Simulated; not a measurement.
# CuAs2: structure types compared, part 2 of 2

2 trial structures of CuAs2 are relaxed, then compared.

DFT PBE, scalar-relativistic, plane waves, PAW. The steps go on from the part before.

## (7) Relaxing cell and atoms (candidate B)

Contents of input.yaml:

```yaml
crystal:
  lattice:
    - [-3.0872513765, 3.0872513765, 2.6470298934]
    - [3.0872513765, -3.0872513765, 2.6470298934]
    - [3.0872513765, 3.0872513765, -2.6470298934]
  atoms:
    - { symbol: Cu, position: [0.75, 0.75, 0.0] }
    - { symbol: Cu, position: [0.25, 0.25, 0.0] }
    - { symbol: As, position: [0.147826, 0.647826, 0.795652] }
    - { symbol: As, position: [0.647826, 0.852174, 0.5] }
    - { symbol: As, position: [0.352174, 0.147826, 0.5] }
    - { symbol: As, position: [0.852174, 0.352174, 0.204348] }
basis:
  ecutwfc: 420
kpoints:
  mp_grid: { grid: [10, 10, 10] }
hamiltonian:
  xc: pbe
scf:
  occupations: { method: gaussian, width: 0.1 }
output:
  forces: true
  stress: true
  eigenvalues: true
relax:
  adjacent_minimum: "off"
  f_tol: 0.01
  max_steps: 80
  cell: { stress_tol: 0.05 }
```

Launch:

```sh
> dft run input.yaml --threads 1 --pin off --max-ram 2560MiB --backend cpu --events-out ev --progress --plain --runs-dir out
```

Log:

```text
Warning: RAYON_NUM_THREADS=1 ignored (pool sized by the plan → 1); use --threads N
Engine: dft, aarch64-unknown-linux-gnu
Pseudopotentials: kind: paw
Pseudopotential: Cu, paw, valence charge 19, recommended cutoff 420 eV (normal), Cu.paw
Pseudopotential: As, paw, valence charge 15, recommended cutoff 420 eV (normal), As.paw
Functional definition: PBE
  parameter kappa = 0.804
  parameter beta = 0.06672455060314922
  exchange = pbe_x(kappa = kappa, mu = beta*pi^2/3)
  correlation = pbe_c(beta = beta)
Crystal: 6 atoms, lattice volume = 100.917 Å³
Basis set: ecut = 420 eV, 1977 PW (Γ), exchange–correlation on 72×72×72 points (8 copies of the dense FFT grid, shifted against one another)
Bands: 59, of which v1, the nominal top of the filled ones, is band 49 counted from 1 (48 counted from 0)
Symmetry: 16 space group operations
Space group: I4/mcm (ITA 140), of the structure as read, at distance tolerance 4.7e-5 Å
k-points: 102 of 1000
Non-local potential: Cu, projectors of the file, l = 0: 3, l = 1: 2, l = 2: 3, l = 3: 1
Non-local potential: As, projectors of the file, l = 0: 2, l = 1: 2, l = 2: 3, l = 3: 1
PAW form: soft (Blöchl's): semilocal exchange-correlation on the pseudo side does not see the compensation charge
PAW one-centre angular grid: Cu, 590 points (default); XC on 64 Gauss nodes
PAW one-centre angular grid: As, 590 points (default); XC on 64 Gauss nodes
Initial density: superposition of atomic densities (neutral atoms: chi_scale 0, normalization atom), corrected by the library's trained network
Initial wavefunctions: pseudopotential atomic-orbital guess
Functional: x = pbe(κ = 0.804, μ = 0.2195149727645171), c = pbe(β = 0.06672455060314922)
SCF iter   1: F=—  HF=-32673.498113 eV  |F-HF|=—  |Δ(HF+E_count)|=         —  Δρ=3.97e-3  dr2=1.94e-2  ethr=1.77e-3  ⟨swp⟩=5.5  Hψ=19070  notcnv=0  defer=40
preconditioner: auto → Kerker (q_TF=auto, 2.715 Å⁻¹)  [metal: Δε(μ)=0.031 eV  Ē_g=8.618 eV  σ=0.100 eV  W_gap=0.17  n_scr=34 (ndim 8)  ℏωp=24.0 eV  f_vac=0.000  D(μ)=1.73/eV (n_scr^D=12)]
SCF iter   2: F=—  HF=-32673.496820 eV  |F-HF|=—  |Δ(HF+E_count)|=   1.29e-3  Δρ=1.62e-3  dr2=5.28e-3  ethr=1.98e-5  ⟨swp⟩=2.0  Hψ=8182  notcnv=0  defer=54
SCF iter   3: F=—  HF=-32673.496049 eV  |F-HF|=—  |Δ(HF+E_count)|=   7.71e-4  Δρ=1.27e-3  dr2=2.44e-3  ethr=5.39e-6  ⟨swp⟩=2.0  Hψ=7212  notcnv=0  defer=54
SCF iter   4: F=—  HF=-32673.495617 eV  |F-HF|=—  |Δ(HF+E_count)|=   4.32e-4  Δρ=2.46e-4  dr2=6.49e-5  ethr=2.49e-6  ⟨swp⟩=2.0  Hψ=7100  notcnv=0  defer=54
SCF iter   5: F=—  HF=-32673.495637 eV  |F-HF|=—  |Δ(HF+E_count)|=   1.96e-5  Δρ=6.63e-5  dr2=7.59e-6  ethr=6.62e-8  ⟨swp⟩=2.3  Hψ=9748  notcnv=0  defer=54
SCF iter   6: F=—  HF=-32673.495635 eV  |F-HF|=—  |Δ(HF+E_count)|=   2.17e-6  Δρ=2.90e-5  dr2=1.02e-6  ethr=7.75e-9  ⟨swp⟩=2.0  Hψ=9852  notcnv=0  defer=54
SCF iter   7: F=—  HF=-32673.495635 eV  |F-HF|=—  |Δ(HF+E_count)|=   2.52e-7  Δρ=1.89e-5  dr2=3.08e-7  ethr=1.04e-9  ⟨swp⟩=2.0  Hψ=10542  notcnv=0  defer=54
SCF iter   8: F=-32673.495635 eV  HF=-32673.495635 eV  |F-HF|=3.30e-9  |Δ(HF+E_count)|=   1.11e-7  Δρ=4.67e-6  dr2=1.88e-8  ethr=1.02e-10  ⟨swp⟩=8.2  Hψ=25508  notcnv=0
SCF 1 converged in 8 iterations: F = -32673.495635 eV  dr2 = 1.88e-8
relax step   1: F+E_penalty+E_count = -32673.49563514 eV  Δ(F+E_penalty+E_count) = +0.000e0 eV  max|allowed force component| = 1.177e-1 eV/Å  Δτ_max = 0.0000 Å  P = +0.549 GPa  Ω = 100.917 Å³  (8 SCF iters, dr2 threshold 1.00e-7 eV, accepted)
Crystal: 6 atoms, lattice volume = 101.766 Å³
Basis set: ecut = 420 eV, 1993 PW (Γ), exchange–correlation on 72×72×72 points (8 copies of the dense FFT grid, shifted against one another)
Initial density: handed on by an earlier stage of this run
Initial wavefunctions: those handed on with the density
iter 1 solved again at ethr=5.56e-6 eV; its pass at ethr=3.10e-3 eV (dr2=5.45e-3 eV) is discarded
SCF iter   1: F=—  HF=-32673.506087 eV  |F-HF|=—  |Δ(HF+E_count)|=         —  Δρ=2.61e-3  dr2=4.77e-3  ethr=5.56e-6  ⟨swp⟩=2.0  Hψ=24705  notcnv=0
preconditioner: auto → Kerker (q_TF=auto, 2.711 Å⁻¹)  [metal: Δε(μ)=0.023 eV  Ē_g=8.603 eV  σ=0.100 eV  W_gap=0.13  n_scr=34 (ndim 8)  ℏωp=23.9 eV  f_vac=0.000  D(μ)=1.74/eV (n_scr^D=12)]
SCF iter   2: F=—  HF=-32673.505506 eV  |F-HF|=—  |Δ(HF+E_count)|=   5.81e-4  Δρ=7.00e-4  dr2=3.94e-4  ethr=4.87e-6  ⟨swp⟩=2.0  Hψ=7142  notcnv=0
SCF iter   3: F=—  HF=-32673.505413 eV  |F-HF|=—  |Δ(HF+E_count)|=   9.33e-5  Δρ=4.66e-4  dr2=1.93e-4  ethr=4.02e-7  ⟨swp⟩=2.0  Hψ=7162  notcnv=0
SCF iter   4: F=—  HF=-32673.505397 eV  |F-HF|=—  |Δ(HF+E_count)|=   1.63e-5  Δρ=9.55e-5  dr2=5.59e-6  ethr=1.97e-7  ⟨swp⟩=2.0  Hψ=7068  notcnv=0
iter 5 did not close the SCF: its close was put off for the readings that it lacked (scf_convergence_deferred on its scf_iter line)
SCF iter   5: F=-32673.505401 eV  HF=-32673.505401 eV  |F-HF|=2.64e-7  |Δ(HF+E_count)|=   4.53e-6  Δρ=2.32e-5  dr2=4.92e-7  ethr=5.71e-9  ⟨swp⟩=2.0  Hψ=11020  notcnv=0
SCF iter   6: F=-32673.505401 eV  HF=-32673.505401 eV  |F-HF|=9.15e-8  |Δ(HF+E_count)|=   1.38e-7  Δρ=7.28e-6  dr2=5.87e-8  ethr=5.02e-10  ⟨swp⟩=2.4  Hψ=21832  notcnv=0
SCF 2 converged in 6 iterations: F = -32673.505401 eV  dr2 = 5.87e-8
relax step   2: F+E_penalty+E_count = -32673.50540115 eV  Δ(F+E_penalty+E_count) = -9.766e-3 eV  max|allowed force component| = 4.409e-2 eV/Å  Δτ_max = 0.0184 Å  P = -0.127 GPa  Ω = 101.766 Å³  energy of the carried Pulay correction = -2.622e-4 eV  (6 SCF iters, dr2 threshold 6.00e-7 eV, accepted)
Crystal: 6 atoms, lattice volume = 101.574 Å³
iter 1 solved again at ethr=6.80e-7 eV; its pass at ethr=3.10e-3 eV (dr2=6.66e-4 eV) is discarded
SCF iter   1: F=—  HF=-32673.507565 eV  |F-HF|=—  |Δ(HF+E_count)|=         —  Δρ=9.71e-4  dr2=5.91e-4  ethr=6.80e-7  ⟨swp⟩=2.9  Hψ=25477  notcnv=0
preconditioner: auto → Kerker (q_TF=auto, 2.712 Å⁻¹)  [metal: Δε(μ)=0.015 eV  Ē_g=8.602 eV  σ=0.100 eV  W_gap=0.09  n_scr=34 (ndim 8)  ℏωp=23.9 eV  f_vac=0.000  D(μ)=1.74/eV (n_scr^D=12)]
SCF iter   2: F=—  HF=-32673.507525 eV  |F-HF|=—  |Δ(HF+E_count)|=   4.02e-5  Δρ=4.89e-4  dr2=1.59e-4  ethr=6.03e-7  ⟨swp⟩=2.0  Hψ=6434  notcnv=0
SCF iter   3: F=—  HF=-32673.507517 eV  |F-HF|=—  |Δ(HF+E_count)|=   7.97e-6  Δρ=2.93e-4  dr2=6.37e-5  ethr=1.62e-7  ⟨swp⟩=2.3  Hψ=8805  notcnv=0
SCF iter   4: F=—  HF=-32673.507506 eV  |F-HF|=—  |Δ(HF+E_count)|=   1.10e-5  Δρ=5.33e-5  dr2=3.36e-6  ethr=6.50e-8  ⟨swp⟩=2.0  Hψ=7416  notcnv=0
SCF iter   5: F=—  HF=-32673.507505 eV  |F-HF|=—  |Δ(HF+E_count)|=   1.76e-7  Δρ=2.00e-5  dr2=3.56e-7  ethr=3.42e-9  ⟨swp⟩=2.0  Hψ=8183  notcnv=0
SCF iter   6: F=-32673.507505 eV  HF=-32673.507505 eV  |F-HF|=2.34e-8  |Δ(HF+E_count)|=   2.39e-9  Δρ=4.30e-6  dr2=1.91e-8  ethr=3.31e-10  ⟨swp⟩=4.5  Hψ=22301  notcnv=0
SCF 3 converged in 6 iterations: F = -32673.507505 eV  dr2 = 1.91e-8
relax step   3: F+E_penalty+E_count = -32673.50750539 eV  Δ(F+E_penalty+E_count) = -2.104e-3 eV  max|allowed force component| = 1.923e-2 eV/Å  Δτ_max = 0.0146 Å  P = +0.190 GPa  Ω = 101.574 Å³  energy of the carried Pulay correction = -2.031e-4 eV  (6 SCF iters, dr2 threshold 3.24e-7 eV, accepted)
Crystal: 6 atoms, lattice volume = 101.783 Å³
iter 1 solved again at ethr=1.68e-7 eV; its pass at ethr=3.10e-3 eV (dr2=1.65e-4 eV) is discarded
SCF iter   1: F=—  HF=-32673.507764 eV  |F-HF|=—  |Δ(HF+E_count)|=         —  Δρ=3.96e-4  dr2=1.49e-4  ethr=1.68e-7  ⟨swp⟩=2.0  Hψ=24306  notcnv=0
preconditioner: auto → Kerker (q_TF=auto, 2.711 Å⁻¹)  [metal: Δε(μ)=0.020 eV  Ē_g=8.587 eV  σ=0.100 eV  W_gap=0.11  n_scr=34 (ndim 8)  ℏωp=23.9 eV  f_vac=0.000  D(μ)=1.71/eV (n_scr^D=12)]
SCF iter   2: F=—  HF=-32673.507745 eV  |F-HF|=—  |Δ(HF+E_count)|=   1.82e-5  Δρ=1.49e-4  dr2=2.84e-5  ethr=1.52e-7  ⟨swp⟩=2.0  Hψ=6472  notcnv=0
SCF iter   3: F=—  HF=-32673.507740 eV  |F-HF|=—  |Δ(HF+E_count)|=   4.95e-6  Δρ=9.03e-5  dr2=1.08e-5  ethr=2.90e-8  ⟨swp⟩=2.0  Hψ=7139  notcnv=0
SCF iter   4: F=—  HF=-32673.507739 eV  |F-HF|=—  |Δ(HF+E_count)|=   1.35e-6  Δρ=2.14e-5  dr2=4.22e-7  ethr=1.10e-8  ⟨swp⟩=2.0  Hψ=7151  notcnv=0
iter 5 did not close the SCF: its close was put off for the readings that it lacked (scf_convergence_deferred on its scf_iter line)
SCF iter   5: F=-32673.507739 eV  HF=-32673.507739 eV  |F-HF|=4.47e-9  |Δ(HF+E_count)|=   6.58e-9  Δρ=3.48e-6  dr2=1.14e-8  ethr=4.31e-10  ⟨swp⟩=2.0  Hψ=8145  notcnv=0
SCF iter   6: F=-32673.507739 eV  HF=-32673.507739 eV  |F-HF|=2.50e-9  |Δ(HF+E_count)|=   1.18e-8  Δρ=1.36e-6  dr2=2.86e-9  ethr=1.16e-11  ⟨swp⟩=2.0  Hψ=18709  notcnv=0
SCF 4 converged in 6 iterations: F = -32673.507739 eV  dr2 = 2.86e-9
relax step   4: F+E_penalty+E_count = -32673.50773897 eV  Δ(F+E_penalty+E_count) = -2.336e-4 eV  max|allowed force component| = 6.828e-4 eV/Å  Δτ_max = 0.0019 Å  P = -0.045 GPa  Ω = 101.783 Å³  energy of the carried Pulay correction = -2.671e-4 eV  (6 SCF iters, dr2 threshold 1.87e-7 eV, accepted)
Crystal: 6 atoms, lattice volume = 101.734 Å³
iter 1 solved again at ethr=8.98e-9 eV; its pass at ethr=3.10e-3 eV (dr2=8.80e-6 eV) is discarded
SCF iter   1: F=—  HF=-32673.507764 eV  |F-HF|=—  |Δ(HF+E_count)|=         —  Δρ=9.93e-5  dr2=7.79e-6  ethr=8.98e-9  ⟨swp⟩=2.0  Hψ=23641  notcnv=0
preconditioner: auto → Kerker (q_TF=auto, 2.711 Å⁻¹)  [metal: Δε(μ)=0.019 eV  Ē_g=8.587 eV  σ=0.100 eV  W_gap=0.11  n_scr=34 (ndim 8)  ℏωp=23.9 eV  f_vac=0.000  D(μ)=1.72/eV (n_scr^D=12)]
SCF iter   2: F=—  HF=-32673.507762 eV  |F-HF|=—  |Δ(HF+E_count)|=   2.59e-6  Δρ=2.04e-5  dr2=5.74e-7  ethr=7.95e-9  ⟨swp⟩=2.0  Hψ=7116  notcnv=0
SCF iter   3: F=—  HF=-32673.507762 eV  |F-HF|=—  |Δ(HF+E_count)|=   1.51e-7  Δρ=1.45e-5  dr2=2.85e-7  ethr=5.86e-10  ⟨swp⟩=2.0  Hψ=7051  notcnv=0
SCF iter   4: F=—  HF=-32673.507762 eV  |F-HF|=—  |Δ(HF+E_count)|=   3.71e-8  Δρ=3.25e-6  dr2=1.05e-8  ethr=2.91e-10  ⟨swp⟩=2.0  Hψ=7251  notcnv=0
iter 5 did not close the SCF: its close was put off for the readings that it lacked (scf_convergence_deferred on its scf_iter line)
SCF iter   5: F=-32673.507762 eV  HF=-32673.507762 eV  |F-HF|=3.42e-10  |Δ(HF+E_count)|=   5.95e-9  Δρ=7.38e-7  dr2=4.65e-10  ethr=1.07e-11  ⟨swp⟩=2.0  Hψ=11022  notcnv=0
SCF iter   6: F=-32673.507762 eV  HF=-32673.507762 eV  |F-HF|=1.16e-10  |Δ(HF+E_count)|=  1.82e-11  Δρ=2.66e-7  dr2=8.98e-11  ethr=1.00e-12  ⟨swp⟩=1.6  Hψ=19964  notcnv=0
SCF 5 converged in 6 iterations: F = -32673.507762 eV  dr2 = 8.98e-11
relax step   5: F+E_penalty+E_count = -32673.50776159 eV  Δ(F+E_penalty+E_count) = -2.262e-5 eV  max|allowed force component| = 1.047e-4 eV/Å  Δτ_max = 0.0001 Å  P = +0.000 GPa  Ω = 101.734 Å³  energy of the carried Pulay correction = -2.522e-4 eV  (6 SCF iters, dr2 threshold 6.74e-9 eV, accepted)
Initial wavefunctions: pseudopotential atomic-orbital guess (no wavefunctions were taken with the density)
iter 1 solved again at ethr=1.69e-8 eV; its pass at ethr=3.10e-3 eV (dr2=1.66e-5 eV) is discarded
SCF iter   1: F=—  HF=-32673.507770 eV  |F-HF|=—  |Δ(HF+E_count)|=         —  Δρ=2.25e-4  dr2=1.09e-6  ethr=1.69e-8  ⟨swp⟩=3.0  Hψ=36219  notcnv=0
SCF iter   2: F=—  HF=-32673.507935 eV  |F-HF|=—  |Δ(HF+E_count)|=   1.65e-4  Δρ=1.14e-4  dr2=3.17e-7  ethr=1.11e-9  ⟨swp⟩=1.0  Hψ=6018  notcnv=0
SCF iter   3: F=—  HF=-32673.507994 eV  |F-HF|=—  |Δ(HF+E_count)|=   5.92e-5  Δρ=8.91e-6  dr2=1.62e-8  ethr=3.24e-10  ⟨swp⟩=2.7  Hψ=8170  notcnv=0
SCF iter   4: F=—  HF=-32673.507995 eV  |F-HF|=—  |Δ(HF+E_count)|=   1.95e-7  Δρ=1.06e-6  dr2=4.78e-10  ethr=1.66e-11  ⟨swp⟩=2.0  Hψ=11023  notcnv=0
SCF iter   5: F=—  HF=-32673.507995 eV  |F-HF|=—  |Δ(HF+E_count)|=   2.22e-9  Δρ=3.45e-7  dr2=6.99e-11  ethr=1.00e-12  ⟨swp⟩=2.0  Hψ=7265  notcnv=0
SCF iter   6: F=-32673.507995 eV  HF=-32673.507995 eV  |F-HF|=2.18e-11  |Δ(HF+E_count)|=  2.18e-11  Δρ=9.65e-8  dr2=8.74e-12  ethr=1.00e-12  ⟨swp⟩=4.0  Hψ=20820  notcnv=0
SCF 6 converged in 6 iterations: F = -32673.507995 eV  dr2 = 8.74e-12
relax step   6: F+E_penalty+E_count = -32673.50799464 eV  Δ(F+E_penalty+E_count) = -2.331e-4 eV  max|allowed force component| = 1.093e-4 eV/Å  Δτ_max = 0.0000 Å  P = -0.001 GPa  Ω = 101.734 Å³  stress off target by 1.71e-3 GPa  SCF on the basis re-selected at this cell (its energy is not comparable with the rows above)  (6 SCF iters)
basis re-selected at this cell: Δ(F+E_penalty+E_count) = -2.331e-4 eV, ΔP = -0.001 GPa vs the last step (what re-selecting the basis moved, of the pressure what is left beyond the Pulay correction that the steps carried, after the strain that the cell walked since its last selection, with what the two solves' SCF thresholds leave and, on support functions, any second-order correction that the steps lacked; it is no measure of the basis error at this ecutwfc). This SCF's stress stands 1.71e-3 GPa from its target on what of the cell is left free (relax.cell.stress_tol is 5.00e-2 GPa) and its largest allowed force component is 1.09e-4 eV/Å (relax.f_tol is 1.00e-2 eV/Å): within both
SCF converged after 6 iterations
Free energy (F): -32673.507995 eV
Harris-Foulkes:  -32673.507995 eV  (|F-HF|=2.18e-11)
Internal energy: -32673.499407 eV  (E = F + TS)
E sigma→0 (E₀):  -32673.503701 eV
Entropy (-TS):   -0.008587 eV (-1.431 meV/atom)
Fermi energy:    13.352378 eV
--- Per-component energies (eV) ---
  E_band       = -1635.881238
  E_kinetic    = 1007.153350
  E_local      = -15351.324192  (includes V_loc(G=0)·N_el)
  E_nonlocal   = -1896.034583
  E_hartree    = 7566.429535
  E_xc         = -494.812313
  E_vxc        = -546.368436  (∫ρ·V_xc dr)
  E_paw        = -10669.581839  (= ΣΔE_a)
  E_vpaw       = 17.832884  (= ΣTr[D̂ρ^β])
  E_aug_tail   = 0.000558  (compensation charges beyond the density's cutoff)
  E_ewald      = -12835.329924
  E_smearing   = -0.008587  (= −TS)
  E_closure    = 0.000000  (closes the sum)
  Σ components = -32673.507995   (vs F -32673.507995, Δ=0.00e0)
--- Forces (eV/Å), atoms counted from 1 ---
  atom   1  Cu    -0.00000000     0.00000000     0.00000000
  atom   2  Cu     0.00000000    -0.00000000     0.00000000
  atom   3  As    -0.00010933    -0.00010933     0.00000000
  atom   4  As     0.00010933    -0.00010933     0.00000000
  atom   5  As    -0.00010933     0.00010933     0.00000000
  atom   6  As     0.00010933     0.00010933     0.00000000
  max |Σ_I F_I| component: 4.34e-19 eV/Å
--- Stress (GPa, compression-positive) ---
       -0.001709       0.000000       0.000000
        0.000000      -0.001709      -0.000000
        0.000000      -0.000000       0.001460
  P = ⅓ Tr σ = -0.0007 GPa (-0.007 kbar)
--- Band table (eV; the first three rows and the last of 102) ---
  k-point 0: bands = ["-99.6725", "-99.6694", "-57.0784", "-57.0491", "-57.0491", "-57.0456", "-57.0456", "-57.0381", "-22.8376", "-22.8355", "-22.8145", "-22.8001", "-22.8001", "-22.7981", "-22.7977", "-22.7930", "-22.7916", "-22.7916", "-22.7886", "-22.7859", "-22.7859", "-22.7837", "-22.7837", "-22.7813", "-22.7691", "-22.7638", "-22.7490", "-22.7490", "-1.1600", "3.0229", "4.1950", "4.1950", "7.9804", "8.0512", "8.5308", "8.5308", "8.8000", "9.5729", "9.6321", "10.1628", "10.1628", "10.2729", "10.2759", "10.4499", "10.6129", "10.6129", "11.0300", "11.0300", "11.2277", "11.2971", "14.6789", "14.9671", "16.3152", "16.8278", "16.8278", "17.0318", "20.4223", "20.4223", "22.7204"]
  k-point 1: bands = ["-99.6725", "-99.6694", "-57.0784", "-57.0491", "-57.0491", "-57.0456", "-57.0456", "-57.0381", "-22.8378", "-22.8357", "-22.8151", "-22.8001", "-22.7997", "-22.7987", "-22.7979", "-22.7927", "-22.7917", "-22.7913", "-22.7885", "-22.7860", "-22.7846", "-22.7840", "-22.7839", "-22.7812", "-22.7689", "-22.7641", "-22.7488", "-22.7488", "-1.0965", "2.9649", "3.9769", "4.1970", "7.7536", "8.1150", "8.5529", "8.6929", "9.0362", "9.5994", "9.7037", "9.7596", "10.0056", "10.1107", "10.3097", "10.5875", "10.5962", "10.8468", "10.9428", "11.3896", "11.4642", "11.5297", "14.5320", "14.8292", "15.4049", "16.9948", "17.1891", "17.7616", "19.9700", "20.6067", "22.2552"]
  k-point 2: bands = ["-99.6725", "-99.6694", "-57.0784", "-57.0491", "-57.0491", "-57.0456", "-57.0456", "-57.0381", "-22.8384", "-22.8359", "-22.8165", "-22.8003", "-22.8001", "-22.7988", "-22.7975", "-22.7923", "-22.7921", "-22.7912", "-22.7880", "-22.7862", "-22.7849", "-22.7844", "-22.7817", "-22.7810", "-22.7686", "-22.7648", "-22.7486", "-22.7484", "-0.9109", "2.7967", "3.4462", "4.2020", "7.6744", "8.4552", "8.4778", "8.6135", "9.3209", "9.3640", "9.6323", "9.6930", "9.9984", "10.0503", "10.3098", "10.5771", "10.5929", "10.7971", "11.2706", "11.9284", "11.9546", "12.2202", "13.8987", "14.6215", "15.2940", "16.8543", "17.5940", "17.7434", "20.2114", "21.0999", "21.3018"]
  k-point 101: bands = ["-99.6725", "-99.6694", "-57.0784", "-57.0491", "-57.0491", "-57.0456", "-57.0456", "-57.0381", "-22.8411", "-22.8383", "-22.8226", "-22.8097", "-22.7954", "-22.7954", "-22.7940", "-22.7940", "-22.7930", "-22.7903", "-22.7903", "-22.7871", "-22.7849", "-22.7802", "-22.7761", "-22.7761", "-22.7693", "-22.7664", "-22.7473", "-22.7473", "0.9346", "2.2277", "2.2844", "2.2844", "6.1863", "6.5313", "8.8543", "8.8543", "9.6196", "9.7476", "9.9497", "10.1428", "10.2091", "10.5506", "10.5506", "10.7678", "11.1980", "11.5761", "12.7423", "12.7423", "13.8366", "13.8366", "14.1569", "16.1089", "16.3028", "16.3028", "17.2235", "18.3038", "20.8733", "20.9496", "20.9496"]
--- Relaxed structure (5 steps of the walk, 5 accepted, 1 SCFs on fresh bases) ---
  F+E_penalty+E_count = -32673.50799464 eV   max|allowed force component| = 1.093e-4 eV/Å   (the final SCF, on the basis selected at the relaxed cell)
  cell:  # Å, volume = 101.7338 Å³
    - [-3.110371815342848, 3.110371815342848, 2.6289400964745697]
    - [3.110371815342848, -3.110371815342848, 2.6289400964745697]
    - [3.110371815342848, 3.110371815342848, -2.6289400964745697]
  atoms:
    - { symbol: Cu, position: [0.7499999999999999, 0.7499999999999999, -1.1084335836581263e-19] }
    - { symbol: Cu, position: [0.25, 0.25, -1.108433583658125e-19] }
    - { symbol: As, position: [0.14428258325901158, 0.6442825832590117, 0.7885651665180232] }
    - { symbol: As, position: [0.6442825832590117, 0.8557174167409884, 0.4999999999999999] }
    - { symbol: As, position: [0.35571741674098833, 0.1442825832590116, 0.49999999999999994] }
    - { symbol: As, position: [0.8557174167409884, 0.3557174167409884, 0.21143483348197684] }
```

It took 3.6 min on 1 thread of Arm Neoverse V2, shared host; peak memory 0.69 GiB.

Step by step:

| step | E - E(step 1) (eV/cell) | largest force component (eV/Å) | pressure (GPa) | volume (Å³) |
| --- | --- | --- | --- | --- |
| 1 | 0.0000 | 0.1177 | 0.55 | 100.92 |
| 2 | -0.0098 | 0.0441 | -0.13 | 101.77 |
| 3 | -0.0119 | 0.0192 | 0.19 | 101.57 |
| 4 | -0.0121 | 0.0007 | -0.04 | 101.78 |
| 5 | -0.0121 | 0.0001 | 0.00 | 101.73 |
| 6 | -0.0124 | 0.0001 | 0.00 | 101.73 |

Step 1 is the start. Step 6 repeats the geometry before it on a plane-wave basis chosen anew for that cell, so its energy need not be comparable with the rows above.

Lengths and angles in the start's conventional setting:

|  | before | after | change |
| --- | --- | --- | --- |
| a (Å) | 6.175 | 6.221 | +0.7 % |
| b (Å) | 6.175 | 6.221 | +0.7 % |
| c (Å) | 5.294 | 5.258 | -0.7 % |
| volume (Å³/atom) | 16.82 | 16.96 | +0.8 % |
| shortest distance (Å) | 2.582 | 2.539 | -1.7 % |
| space group (0.01 Å) | I4/mcm | I4/mcm | same |

The run keeps the 16 symmetry operations of the start, so it could not have lowered the symmetry.

## (8) What came out

The summary covers parts 1 to 2. Changes of volume or cell count from the first structure of part 1.

Formation energies count from the elements, computed with the same settings in runs not shown here.

```
candidate                                                              start  space group at the end  atoms  volume (Å³/atom)  energy above the lowest (meV/atom)  gap on the mesh (eV)  formation energy (eV/atom)
        A  structure listed in a database for this formula (I4/mmm, No. 139)                   Fm-3m      3             18.44                                 0.0                  0.00                      +0.157
        B  structure listed in a database for this formula (I4/mcm, No. 140)                  I4/mcm      6             16.96                                75.1                  0.00                      +0.232
```

What this shows: The lowest is A, in Fm-3m; B follows 75 meV/atom higher. The ranking holds among these candidates alone. Candidate A ended in another space group than at the start: I4/mmm to Fm-3m. The lowest formation energy here, +0.16 eV/atom, is positive, so the elements lie lower than the structures tried; another structure of the compound can lie lower.
